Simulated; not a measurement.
# LaMnIn: the effect of strain

LaMnIn:

```
La In Mn
1.0
     4.40961    0.00000    0.00000
    -2.20480    3.81883    0.00000
     0.00000    0.00000    4.09656
La In Mn
1 1 1
Direct
  0.00000 0.00000 0.00000
  0.33333 0.66667 0.50000
  0.66667 0.33333 0.50000
```

The cell comes from a database or a generator and needn't be the stable form of this composition.

Alike in all runs:

- Program: an electronic-structure code
- Task: relaxation of the atoms
- Functional: PBE
- Potentials or basis: built-in PAW
- Cutoff: 420 eV (not typed: the program's choice for these potentials)
- k mesh: 6 × 6 × 6
- Occupations: fermi-dirac, width 0.05 eV
- Spin: collinear spin, ferromagnetic start
- Starting moments: [0.0, 0.0, 4.0] μB
- Kind of strain: biaxial

Each run relaxes the cell or the atoms first.

```csv
strain,pressure (GPa),moment (μB)
-0.04,?,?
-0.02,8.5,3.07
-0.01,6.6,3.10
0,4.9,3.15
0.01,3.4,3.21
0.02,2.0,3.26
0.04,-0.4,3.36
```

What does the run with strain -0.04 give?

Pressure 12.8 GPa; moment 3.03 μB.

Worked out: A parabola through the other rows of the pressure, of slope -222 GPa per unit of strain there, extrapolates to 12.6 GPa, against the run's 12.8. A parabola through the other rows of the moment, of slope 4.03 μB per unit of strain there, extrapolates to 2.98 μB, against the run's 3.03.

Caveats: the relaxation stopped at its first step, so nothing moved; the thresholds are loose for stress.

Cost: 7 timed runs behind this (PBE relaxation; inputs of 3 atoms) took 6.2 to 8 s of wall time each (median 6.8 s), on 2 threads of Intel Xeon Platinum 8488C (Sapphire Rapids). Launch command: `dft run input.yaml --threads 2 --pin off --max-ram 5632MiB --backend cpu --events-out ev --progress --plain --runs-dir out`. The hosts were shared, and the program was a development build.
